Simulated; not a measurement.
# Li: energies, forces and stress near the listed structure, part 2 of 2

How do energy, forces, pressure and gap of Li change under further strains and shifts, swapped elements? Each case is one self-consistent run.

DFT PBE, scalar-relativistic, plane waves, PAW. Earlier steps stand in the parts before.

## (6) One element swapped, cell strained: Li → Cs

File input.yaml:

```yaml
crystal:
  lattice:
    - [7.1413579071, 0.0, 0.0]
    - [0.0, 7.1413579071, 0.0]
    - [0.0, 0.0, 7.1413579071]
  atoms:
    - { symbol: Cs, position: [0.874568, 0.125432, 0.625432] }
    - { symbol: Cs, position: [0.374568, 0.374568, 0.374568] }
    - { symbol: Cs, position: [0.125432, 0.625432, 0.874568] }
    - { symbol: Cs, position: [0.625432, 0.874568, 0.125432] }
basis:
  ecutwfc: 420
kpoints:
  mp_grid: { grid: [6, 6, 6] }
hamiltonian:
  xc: pbe
scf:
  occupations: { method: gaussian, width: 0.1 }
output:
  forces: true
  stress: true
  eigenvalues: true
```

On the command line:

```sh
dft run input.yaml --threads 1 --pin off --max-ram 1331MiB --backend cpu --events-out ev --progress --plain --runs-dir out
```

Output:

```text
Warning: RAYON_NUM_THREADS=1 ignored (pool sized by the plan → 1); use --threads N
Engine: dft, x86_64-unknown-linux-gnu
Pseudopotentials: kind: paw
Pseudopotential: Cs, paw, valence charge 9, recommended cutoff 420 eV (normal), Cs.paw
Functional definition: PBE
  parameter kappa = 0.804
  parameter beta = 0.06672455060314922
  exchange = pbe_x(kappa = kappa, mu = beta*pi^2/3)
  correlation = pbe_c(beta = beta)
Crystal: 4 atoms, lattice volume = 364.202 Å³
Basis set: ecut = 420 eV, 7123 PW (Γ), exchange–correlation on 96×96×96 points (8 copies of the dense FFT grid, shifted against one another)
Bands: 22, of which v1, the nominal top of the filled ones, is band 18 counted from 1 (17 counted from 0)
Symmetry: 12 space group operations
Space group: P213 (ITA 198), of the structure as read, at distance tolerance 7.1e-5 Å
k-points: 24 of 216 (time reversal used)
Non-local potential: Cs, projectors of the file, l = 0: 3, l = 1: 2, l = 2: 2, l = 3: 2
PAW form: soft (Blöchl's): semilocal exchange-correlation on the pseudo side does not see the compensation charge
PAW one-centre angular grid: Cs, 194 points (default); XC on 64 Gauss nodes
Initial density: superposition of atomic densities (neutral atoms: chi_scale 0, normalization atom), corrected by the library's trained network
Initial wavefunctions: pseudopotential atomic-orbital guess
Functional: x = pbe(κ = 0.804, μ = 0.2195149727645171), c = pbe(β = 0.06672455060314922)
SCF iter   1: F=—  HF=-22681.980191 eV  |F-HF|=—  |Δ(HF+E_count)|=         —  Δρ=1.72e-3  dr2=5.41e-2  ethr=1.77e-3  ⟨swp⟩=9.4  Hψ=2957  notcnv=0
preconditioner: auto → Kerker (q_TF=auto, 1.855 Å⁻¹)  [metal: Δε(μ)=0.034 eV  Ē_g=1.148 eV  σ=0.100 eV  W_gap=0.19  n_scr=32 (ndim 8)  ℏωp=3.9 eV  f_vac=0.000  D(μ)=5.92/eV (n_scr^D=26)]
SCF iter   2: F=—  HF=-22681.979816 eV  |F-HF|=—  |Δ(HF+E_count)|=   3.74e-4  Δρ=1.24e-3  dr2=2.93e-2  ethr=1.50e-4  ⟨swp⟩=1.3  Hψ=729  notcnv=0
SCF iter   3: F=—  HF=-22681.977294 eV  |F-HF|=—  |Δ(HF+E_count)|=   2.52e-3  Δρ=5.63e-4  dr2=6.02e-3  ethr=8.14e-5  ⟨swp⟩=1.1  Hψ=532  notcnv=0
SCF iter   4: F=—  HF=-22681.976680 eV  |F-HF|=—  |Δ(HF+E_count)|=   6.14e-4  Δρ=1.51e-4  dr2=9.60e-5  ethr=1.67e-5  ⟨swp⟩=3.0  Hψ=912  notcnv=0
SCF iter   5: F=—  HF=-22681.976900 eV  |F-HF|=—  |Δ(HF+E_count)|=   2.20e-4  Δρ=5.68e-5  dr2=1.18e-5  ethr=2.67e-7  ⟨swp⟩=2.2  Hψ=1000  notcnv=0
SCF iter   6: F=—  HF=-22681.976900 eV  |F-HF|=—  |Δ(HF+E_count)|=   6.82e-7  Δρ=2.15e-5  dr2=2.28e-6  ethr=3.27e-8  ⟨swp⟩=2.2  Hψ=907  notcnv=0
SCF iter   7: F=—  HF=-22681.976902 eV  |F-HF|=—  |Δ(HF+E_count)|=   2.01e-6  Δρ=5.51e-6  dr2=2.70e-7  ethr=6.34e-9  ⟨swp⟩=3.0  Hψ=919  notcnv=0
SCF iter   8: F=-22681.976902 eV  HF=-22681.976902 eV  |F-HF|=1.09e-8  |Δ(HF+E_count)|=   1.39e-7  Δρ=2.24e-6  dr2=6.33e-8  ethr=2.78e-10  ⟨swp⟩=10.2  Hψ=2675  notcnv=0
SCF 1 converged in 8 iterations: F = -22681.976902 eV  dr2 = 6.33e-8
SCF converged after 8 iterations
Free energy (F): -22681.976902 eV
Harris-Foulkes:  -22681.976902 eV  (|F-HF|=1.09e-8)
Internal energy: -22681.946928 eV  (E = F + TS)
E sigma→0 (E₀):  -22681.961915 eV
Entropy (-TS):   -0.029975 eV (-7.494 meV/atom)
Fermi energy:    3.440935 eV
--- Per-component energies (eV) ---
  E_band       = -334.727519
  E_kinetic    = 566.024090
  E_local      = -1485.994718  (includes V_loc(G=0)·N_el)
  E_nonlocal   = 121.462508
  E_hartree    = 523.917362
  E_xc         = -693.247217
  E_vxc        = -500.548714  (∫ρ·V_xc dr)
  E_paw        = -20267.259929  (= ΣΔE_a)
  E_vpaw       = -83.504755  (= ΣTr[D̂ρ^β])
  E_aug_tail   = -0.000005  (compensation charges beyond the density's cutoff)
  E_ewald      = -1446.849019
  E_smearing   = -0.029975  (= −TS)
  E_closure    = -0.000000  (closes the sum)
  Σ components = -22681.976902   (vs F -22681.976902, Δ=0.00e0)
--- Forces (eV/Å), atoms counted from 1 ---
  atom   1  Cs    -0.00142684     0.00142684     0.00142684
  atom   2  Cs    -0.00142684    -0.00142684    -0.00142684
  atom   3  Cs     0.00142684     0.00142684    -0.00142684
  atom   4  Cs     0.00142684    -0.00142684     0.00142684
  max |Σ_I F_I| component: 4.34e-19 eV/Å
--- Stress (GPa, compression-positive) ---
        1.067024       0.000000       0.000000
        0.000000       1.067024       0.000000
        0.000000       0.000000       1.067024
  P = ⅓ Tr σ = 1.0670 GPa (10.670 kbar)
--- Band table (eV; the first three rows and the last of 24) ---
  k-point 0: bands = ["-20.7364", "-20.6656", "-20.6656", "-20.6656", "-7.7524", "-7.7524", "-7.7524", "-7.6202", "-7.6202", "-7.6202", "-7.4618", "-7.4618", "-7.3150", "-7.3150", "-7.3150", "-7.2648", "1.5165", "3.8413", "3.8413", "3.8413", "4.5167", "4.5167"]
  k-point 1: bands = ["-20.7329", "-20.6772", "-20.6644", "-20.6588", "-7.8049", "-7.7694", "-7.6899", "-7.6554", "-7.6331", "-7.5546", "-7.4580", "-7.4446", "-7.3260", "-7.3196", "-7.3180", "-7.2795", "1.6407", "3.5611", "3.7615", "4.0428", "4.0602", "4.6204"]
  k-point 2: bands = ["-20.7229", "-20.6922", "-20.6615", "-20.6567", "-7.8313", "-7.8034", "-7.6905", "-7.6603", "-7.5928", "-7.4783", "-7.4675", "-7.4104", "-7.3431", "-7.3305", "-7.3297", "-7.3192", "1.9950", "3.1089", "3.6481", "3.7405", "4.2129", "4.7245"]
  k-point 23: bands = ["-20.6834", "-20.6834", "-20.6834", "-20.6834", "-7.7918", "-7.7918", "-7.7918", "-7.7918", "-7.4282", "-7.4282", "-7.4282", "-7.4282", "-7.3462", "-7.3462", "-7.3462", "-7.3462", "3.6184", "3.6184", "3.6184", "3.6184", "4.1279", "4.1279"]
```

It took 33 s on 1 thread of an x86-64 CPU, shared host; peak memory 0.52 GiB.

## (7) Substitution of an element, cell strained: Li → Na, first probe

The change: Na takes all sites of Li, and lengths are scaled by 1.178 as a first guess of the size; strain xx, yy, zz, yz, xz, xy = -0.6, -0.6, -0.6, +0.0, +0.0, +0.0 %; atoms moved by 0.15 Å root mean square, at most 0.15 Å.

File input.yaml:

```yaml
crystal:
  lattice:
    - [5.2141960798, 0.0, 0.0]
    - [0.0, 5.2141960798, 0.0]
    - [0.0, 0.0, 5.2141960798]
  atoms:
    - { symbol: Na, position: [0.8551261546, 0.1448738454, 0.6448738454] }
    - { symbol: Na, position: [0.3551261546, 0.3551261546, 0.3551261546] }
    - { symbol: Na, position: [0.1448738454, 0.6448738454, 0.8551261546] }
    - { symbol: Na, position: [0.6448738454, 0.8551261546, 0.1448738454] }
basis:
  ecutwfc: 420
kpoints:
  mp_grid: { grid: [4, 4, 4] }
hamiltonian:
  xc: pbe
scf:
  occupations: { method: gaussian, width: 0.1 }
output:
  forces: true
  stress: true
  eigenvalues: true
```

On the command line:

```sh
dft run input.yaml --threads 1 --pin off --max-ram 1331MiB --backend cpu --events-out ev --progress --plain --runs-dir out
```

Output:

```text
[... 29 lines left out ...]
SCF 1 converged in 7 iterations: F = -5944.775164 eV  dr2 = 8.34e-9
SCF converged after 7 iterations
Free energy (F): -5944.775164 eV
Harris-Foulkes:  -5944.775164 eV  (|F-HF|=1.40e-8)
Internal energy: -5944.761310 eV  (E = F + TS)
E sigma→0 (E₀):  -5944.768237 eV
Entropy (-TS):   -0.013853 eV (-3.463 meV/atom)
Fermi energy:    1.985404 eV
--- Per-component energies (eV) ---
  E_band       = -963.857193
  E_kinetic    = 481.758848
  E_local      = -5840.848353  (includes V_loc(G=0)·N_el)
  E_nonlocal   = 460.979287
  E_hartree    = 2145.797737
  E_xc         = -153.866412
  E_vxc        = -197.717851  (∫ρ·V_xc dr)
  E_paw        = -1052.681069  (= ΣΔE_a)
  E_vpaw       = -159.630917  (= ΣTr[D̂ρ^β])
  E_aug_tail   = -0.000124  (compensation charges beyond the density's cutoff)
  E_ewald      = -1985.901224
  E_smearing   = -0.013853  (= −TS)
  E_closure    = 0.000000  (closes the sum)
  Σ components = -5944.775164   (vs F -5944.775164, Δ=0.00e0)
--- Forces (eV/Å), atoms counted from 1 ---
  atom   1  Na    -0.08733608     0.08733608     0.08733608
  atom   2  Na    -0.08733608    -0.08733608    -0.08733608
  atom   3  Na     0.08733608     0.08733608    -0.08733608
  atom   4  Na     0.08733608    -0.08733608     0.08733608
  max |Σ_I F_I| component: 1.39e-17 eV/Å
--- Stress (GPa, compression-positive) ---
        1.573231       0.000000       0.000000
        0.000000       1.573231       0.000000
        0.000000      -0.000000       1.573231
  P = ⅓ Tr σ = 1.5732 GPa (15.732 kbar)
--- Band table (eV; the first three rows and the last of 11) ---
  k-point 0: bands = ["-51.2660", "-51.2561", "-51.2561", "-51.2561", "-23.2226", "-23.2226", "-23.2226", "-23.1960", "-23.1960", "-23.1960", "-23.1760", "-23.1760", "-23.1504", "-23.1504", "-23.1504", "-23.1411", "-1.4155", "3.9470", "3.9470", "3.9470", "4.1064", "4.1064"]
  k-point 1: bands = ["-51.2649", "-51.2587", "-51.2557", "-51.2549", "-23.2334", "-23.2279", "-23.2095", "-23.2015", "-23.2013", "-23.1792", "-23.1747", "-23.1705", "-23.1543", "-23.1519", "-23.1517", "-23.1449", "-1.0587", "1.7128", "4.2504", "4.2632", "4.4103", "4.4216"]
  k-point 2: bands = ["-51.2620", "-51.2620", "-51.2551", "-51.2551", "-23.2346", "-23.2346", "-23.2082", "-23.2082", "-23.1840", "-23.1840", "-23.1658", "-23.1658", "-23.1554", "-23.1554", "-23.1527", "-23.1527", "-0.0027", "-0.0027", "4.8496", "4.8496", "5.2866", "5.2866"]
  k-point 10: bands = ["-51.2585", "-51.2585", "-51.2585", "-51.2585", "-23.2281", "-23.2281", "-23.2281", "-23.2281", "-23.1650", "-23.1650", "-23.1650", "-23.1650", "-23.1578", "-23.1578", "-23.1578", "-23.1578", "2.5654", "2.5654", "2.5654", "2.5654", "2.8952", "2.8952"]
```

Run time: 5.7 s. Hardware: 1 thread of an x86-64 CPU, shared host; peak memory 0.32 GiB.

## (8) Substitution of an element, cell strained: Li → Na

Changes to input.yaml since step 7:

```diff
@@ -13,3 +13,3 @@
 kpoints:
-  mp_grid: { grid: [4, 4, 4] }
+  mp_grid: { grid: [8, 8, 8] }
 hamiltonian:
```

On the command line:

```sh
dft run input.yaml --threads 1 --pin off --max-ram 1331MiB --backend cpu --events-out ev --progress --plain --runs-dir out
```

Output:

```text
Warning: RAYON_NUM_THREADS=1 ignored (pool sized by the plan → 1); use --threads N
[... 8 set-up lines as earlier in the session ...]
Crystal: 4 atoms, lattice volume = 141.763 Å³
Basis set: ecut = 420 eV, 2777 PW (Γ), exchange–correlation on 72×72×72 points (8 copies of the dense FFT grid, shifted against one another)
Bands: 22, of which v1, the nominal top of the filled ones, is band 18 counted from 1 (17 counted from 0)
[... 1 set-up line as earlier in the session ...]
Space group: P213 (ITA 198), of the structure as read, at distance tolerance 5.2e-5 Å
k-points: 45 of 512 (time reversal used)
[... 6 set-up lines as earlier in the session ...]
SCF iter   1: F=—  HF=-5944.840714 eV  |F-HF|=—  |Δ(HF+E_count)|=         —  Δρ=7.17e-4  dr2=9.85e-4  ethr=1.77e-3  ⟨swp⟩=4.8  Hψ=3918  notcnv=0
preconditioner: auto → Resta (q_TF=auto, 2.171 Å⁻¹)  ε∞=4.7  [insulator: Δε(μ)=0.103 eV  Ē_g=3.260 eV  σ=0.100 eV  W_gap=0.51  n_scr=26 (ndim 8)  ℏωp=6.2 eV  f_vac=0.000  D(μ)=1.26/eV (n_scr^D=6)  ε∞_Penn≈4.7]
SCF iter   2: F=—  HF=-5944.839389 eV  |F-HF|=—  |Δ(HF+E_count)|=   1.33e-3  Δρ=4.91e-4  dr2=5.67e-4  ethr=2.73e-6  ⟨swp⟩=2.0  Hψ=2110  notcnv=0
SCF iter   3: F=—  HF=-5944.839616 eV  |F-HF|=—  |Δ(HF+E_count)|=   2.28e-4  Δρ=3.70e-4  dr2=1.43e-4  ethr=1.57e-6  ⟨swp⟩=2.0  Hψ=1588  notcnv=0
SCF iter   4: F=—  HF=-5944.839593 eV  |F-HF|=—  |Δ(HF+E_count)|=   2.30e-5  Δρ=1.72e-4  dr2=2.62e-5  ethr=3.97e-7  ⟨swp⟩=2.0  Hψ=1793  notcnv=0
SCF iter   5: F=—  HF=-5944.839571 eV  |F-HF|=—  |Δ(HF+E_count)|=   2.28e-5  Δρ=9.03e-5  dr2=4.17e-6  ethr=7.29e-8  ⟨swp⟩=2.0  Hψ=1793  notcnv=0
SCF iter   6: F=—  HF=-5944.839567 eV  |F-HF|=—  |Δ(HF+E_count)|=   3.69e-6  Δρ=2.61e-5  dr2=3.51e-7  ethr=1.16e-8  ⟨swp⟩=2.0  Hψ=1705  notcnv=0
SCF iter   7: F=-5944.839566 eV  HF=-5944.839567 eV  |F-HF|=1.40e-8  |Δ(HF+E_count)|=   3.21e-7  Δρ=3.97e-6  dr2=8.36e-9  ethr=2.78e-10  ⟨swp⟩=4.3  Hψ=3548  notcnv=0
SCF 1 converged in 7 iterations: F = -5944.839566 eV  dr2 = 8.36e-9
SCF converged after 7 iterations
Free energy (F): -5944.839566 eV
Harris-Foulkes:  -5944.839567 eV  (|F-HF|=1.40e-8)
Internal energy: -5944.833278 eV  (E = F + TS)
E sigma→0 (E₀):  -5944.836422 eV
Entropy (-TS):   -0.006289 eV (-1.572 meV/atom)
Fermi energy:    1.989508 eV
--- Per-component energies (eV) ---
  E_band       = -963.969165
  E_kinetic    = 481.685810
  E_local      = -5840.805676  (includes V_loc(G=0)·N_el)
  E_nonlocal   = 460.975736
  E_hartree    = 2145.761762
  E_xc         = -153.865993
  E_vxc        = -197.717237  (∫ρ·V_xc dr)
  E_paw        = -1052.683569  (= ΣΔE_a)
  E_vpaw       = -159.637675  (= ΣTr[D̂ρ^β])
  E_aug_tail   = -0.000124  (compensation charges beyond the density's cutoff)
  E_ewald      = -1985.901224
  E_smearing   = -0.006289  (= −TS)
  E_closure    = 0.000000  (closes the sum)
  Σ components = -5944.839566   (vs F -5944.839566, Δ=0.00e0)
--- Forces (eV/Å), atoms counted from 1 ---
  atom   1  Na    -0.08724261     0.08724261     0.08724261
  atom   2  Na    -0.08724261    -0.08724261    -0.08724261
  atom   3  Na     0.08724261     0.08724261    -0.08724261
  atom   4  Na     0.08724261    -0.08724261     0.08724261
  max |Σ_I F_I| component: 1.39e-17 eV/Å
--- Stress (GPa, compression-positive) ---
        1.519486       0.000000       0.000000
        0.000000       1.519486       0.000000
        0.000000       0.000000       1.519486
  P = ⅓ Tr σ = 1.5195 GPa (15.195 kbar)
--- Band table (eV; the first three rows and the last of 45) ---
  k-point 0: bands = ["-51.2672", "-51.2573", "-51.2573", "-51.2573", "-23.2240", "-23.2240", "-23.2240", "-23.1971", "-23.1971", "-23.1971", "-23.1774", "-23.1774", "-23.1517", "-23.1517", "-23.1517", "-23.1420", "-1.4156", "3.9468", "3.9468", "3.9468", "4.1064", "4.1064"]
  k-point 1: bands = ["-51.2669", "-51.2585", "-51.2572", "-51.2565", "-23.2305", "-23.2256", "-23.2161", "-23.2029", "-23.1987", "-23.1891", "-23.1767", "-23.1757", "-23.1529", "-23.1521", "-23.1520", "-23.1430", "-1.3262", "2.7990", "4.0239", "4.0331", "4.1761", "4.1859"]
  k-point 2: bands = ["-51.2661", "-51.2599", "-51.2570", "-51.2561", "-23.2348", "-23.2292", "-23.2107", "-23.2028", "-23.2024", "-23.1803", "-23.1761", "-23.1719", "-23.1555", "-23.1532", "-23.1529", "-23.1459", "-1.0588", "1.7127", "4.2503", "4.2631", "4.4103", "4.4216"]
  k-point 44: bands = ["-51.2598", "-51.2598", "-51.2598", "-51.2598", "-23.2295", "-23.2295", "-23.2295", "-23.2295", "-23.1660", "-23.1660", "-23.1660", "-23.1660", "-23.1592", "-23.1592", "-23.1592", "-23.1592", "2.5654", "2.5654", "2.5654", "2.5654", "2.8950", "2.8950"]
```

Wall time 19 s (1 thread of an x86-64 CPU, shared host); peak memory 0.4 GiB.

## (9) Changing settings: dr2_threshold 1.0e-06

Changes to input.yaml since step 8:

```diff
@@ -18,5 +18,6 @@
   occupations: { method: gaussian, width: 0.1 }
+  convergence: { dr2_threshold: 1.0e-06 }
 output:
   forces: true
+  eigenvalues: true
   stress: true
-  eigenvalues: true
```

On the command line:

```sh
dft run input.yaml --threads 1 --pin off --max-ram 1331MiB --backend cpu --events-out ev --progress --plain --runs-dir out
```

Output:

```text
Warning: scf.convergence.dr2_threshold = 1e-6 eV is looser than this run's default, which is 1e-7 eV or tighter. The error in the forces grows as the threshold's square root, so leave the key out unless less accurate forces are enough
Warning: output.stress: scf.convergence.dr2_threshold = 1e-6 eV is looser than the 4e-10 eV advised for a printed stress (1e-10 eV for each atom of the cell: 4). What an SCF threshold leaves in a stress goes as its square root, and in the free energy as the threshold itself, and one threshold admits the most on a small cell: of the crystals measured, under no hybrid functional and no lock of the moments, on runs that ended without the residual-converged pass, on stresses that held no estimate of that error, the worst erred by over 100 MPa in a component at 1e-7 eV an atom and by under 5 at 1e-10. Set scf.convergence.dr2_threshold to 4e-10 eV or tighter. The threshold is an SCF's pass mark: one that does not reach it within its budget of iterations ends unconverged, or closes short of it on a stop that the run arms, and scf.convergence.dr2_threshold's page says what that costs each kind of run
Warning: RAYON_NUM_THREADS=1 ignored (pool sized by the plan → 1); use --threads N
[... 8 set-up lines as earlier in the session ...]
Crystal: 4 atoms, lattice volume = 141.763 Å³
Basis set: ecut = 420 eV, 2777 PW (Γ), exchange–correlation on 72×72×72 points (8 copies of the dense FFT grid, shifted against one another)
Bands: 22, of which v1, the nominal top of the filled ones, is band 18 counted from 1 (17 counted from 0)
[... 2 set-up lines as earlier in the session ...]
k-points: 45 of 512 (time reversal used)
[... 6 set-up lines as earlier in the session ...]
SCF iter   1: F=—  HF=-5944.840714 eV  |F-HF|=—  |Δ(HF+E_count)|=         —  Δρ=7.17e-4  dr2=9.85e-4  ethr=1.77e-3  ⟨swp⟩=4.8  Hψ=3918  notcnv=0
preconditioner: auto → Resta (q_TF=auto, 2.171 Å⁻¹)  ε∞=4.7  [insulator: Δε(μ)=0.103 eV  Ē_g=3.260 eV  σ=0.100 eV  W_gap=0.51  n_scr=26 (ndim 8)  ℏωp=6.2 eV  f_vac=0.000  D(μ)=1.26/eV (n_scr^D=6)  ε∞_Penn≈4.7]
SCF iter   2: F=—  HF=-5944.839382 eV  |F-HF|=—  |Δ(HF+E_count)|=   1.33e-3  Δρ=4.91e-4  dr2=5.66e-4  ethr=2.73e-6  ⟨swp⟩=2.0  Hψ=2110  notcnv=0
SCF iter   3: F=—  HF=-5944.839609 eV  |F-HF|=—  |Δ(HF+E_count)|=   2.27e-4  Δρ=3.70e-4  dr2=1.43e-4  ethr=1.57e-6  ⟨swp⟩=2.0  Hψ=1588  notcnv=0
SCF iter   4: F=—  HF=-5944.839586 eV  |F-HF|=—  |Δ(HF+E_count)|=   2.39e-5  Δρ=1.72e-4  dr2=2.62e-5  ethr=3.97e-7  ⟨swp⟩=2.0  Hψ=1793  notcnv=0
SCF iter   5: F=—  HF=-5944.839571 eV  |F-HF|=—  |Δ(HF+E_count)|=   1.50e-5  Δρ=9.04e-5  dr2=4.18e-6  ethr=7.28e-8  ⟨swp⟩=2.0  Hψ=1793  notcnv=0
SCF iter   6: F=-5944.839566 eV  HF=-5944.839567 eV  |F-HF|=6.01e-7  |Δ(HF+E_count)|=   3.70e-6  Δρ=2.61e-5  dr2=3.53e-7  ethr=2.78e-9  ⟨swp⟩=3.3  Hψ=3853  notcnv=0
SCF 1 converged in 6 iterations: F = -5944.839566 eV  dr2 = 3.53e-7
SCF converged after 6 iterations
Free energy (F): -5944.839566 eV
Harris-Foulkes:  -5944.839567 eV  (|F-HF|=6.01e-7)
Internal energy: -5944.833278 eV  (E = F + TS)
E sigma→0 (E₀):  -5944.836422 eV
Entropy (-TS):   -0.006289 eV (-1.572 meV/atom)
Fermi energy:    1.989497 eV
--- Per-component energies (eV) ---
  E_band       = -963.944273
  E_kinetic    = 481.688345
  E_local      = -5840.778023  (includes V_loc(G=0)·N_el)
  E_nonlocal   = 460.967506
  E_hartree    = 2145.742895
  E_xc         = -153.867857
  E_vxc        = -197.719665  (∫ρ·V_xc dr)
  E_paw        = -1052.684796  (= ΣΔE_a)
  E_vpaw       = -159.628883  (= ΣTr[D̂ρ^β])
  E_aug_tail   = -0.000124  (compensation charges beyond the density's cutoff)
  E_ewald      = -1985.901224
  E_smearing   = -0.006289  (= −TS)
  E_closure    = -0.000000  (closes the sum)
  Σ components = -5944.839566   (vs F -5944.839566, Δ=0.00e0)
--- Forces (eV/Å), atoms counted from 1 ---
  atom   1  Na    -0.08723944     0.08723944     0.08723944
  atom   2  Na    -0.08723944    -0.08723944    -0.08723944
  atom   3  Na     0.08723944     0.08723944    -0.08723944
  atom   4  Na     0.08723944    -0.08723944     0.08723944
  max |Σ_I F_I| component: 1.39e-17 eV/Å
--- Stress (GPa, compression-positive) ---
        1.519464       0.000000       0.000000
        0.000000       1.519464       0.000000
        0.000000      -0.000000       1.519464
  P = ⅓ Tr σ = 1.5195 GPa (15.195 kbar)
--- Band table (eV; the first three rows and the last of 45) ---
  k-point 0: bands = ["-51.2665", "-51.2566", "-51.2566", "-51.2566", "-23.2232", "-23.2232", "-23.2232", "-23.1963", "-23.1963", "-23.1963", "-23.1766", "-23.1766", "-23.1509", "-23.1509", "-23.1509", "-23.1412", "-1.4156", "3.9468", "3.9468", "3.9468", "4.1064", "4.1064"]
  k-point 1: bands = ["-51.2662", "-51.2577", "-51.2565", "-51.2558", "-23.2297", "-23.2248", "-23.2153", "-23.2022", "-23.1980", "-23.1883", "-23.1759", "-23.1749", "-23.1521", "-23.1513", "-23.1512", "-23.1422", "-1.3262", "2.7990", "4.0239", "4.0331", "4.1761", "4.1859"]
  k-point 2: bands = ["-51.2654", "-51.2592", "-51.2562", "-51.2554", "-23.2340", "-23.2285", "-23.2099", "-23.2020", "-23.2016", "-23.1795", "-23.1753", "-23.1711", "-23.1547", "-23.1524", "-23.1521", "-23.1451", "-1.0588", "1.7127", "4.2503", "4.2631", "4.4103", "4.4216"]
  k-point 44: bands = ["-51.2590", "-51.2590", "-51.2590", "-51.2590", "-23.2287", "-23.2287", "-23.2287", "-23.2287", "-23.1652", "-23.1652", "-23.1652", "-23.1652", "-23.1584", "-23.1584", "-23.1584", "-23.1584", "2.5654", "2.5654", "2.5654", "2.5654", "2.8950", "2.8950"]
```

Wall time 23 s (1 thread of an x86-64 CPU, shared host); peak memory 0.4 GiB.

```csv
run,ending,energy change,pressure (GPa),gap (eV),force (eV/Å),cycles,time
step 8,converged,0,1.5,0.00,0.15,7,19 s
variant,converged,0.0 meV/atom,1.5,0.00,0.15,6,23 s
```

The changed convergence setting doesn't alter the result here (within 0.5 meV/atom). Cost: 6 SCF cycles against 7.

## (10) Results

This closing draws on all 2 parts.

| step | case | energy (meV/atom) | pressure (GPa) | largest force (eV/Å) | gap on the mesh (eV) |
| --- | --- | --- | --- | --- | --- |
| 3 | substitution of an element, cell strained: Li → Na | n/a | 1.3 | 0.00 | 0.00 |
| 4 | a distortion of lower symmetry | +0.0 | 1.3 | 0.17 | 0.00 |
| 6 | one element swapped, cell strained: Li → Cs | n/a | 1.1 | 0.00 | 0.00 |
| 8 | substitution of an element, cell strained: Li → Na | n/a | 1.5 | 0.15 | 0.00 |

Energies are counted from step 4, with the smearing taken to zero. Other atoms or functionals have another zero of energy (n/a). A gap of 0.00 means none on the mesh at this level.
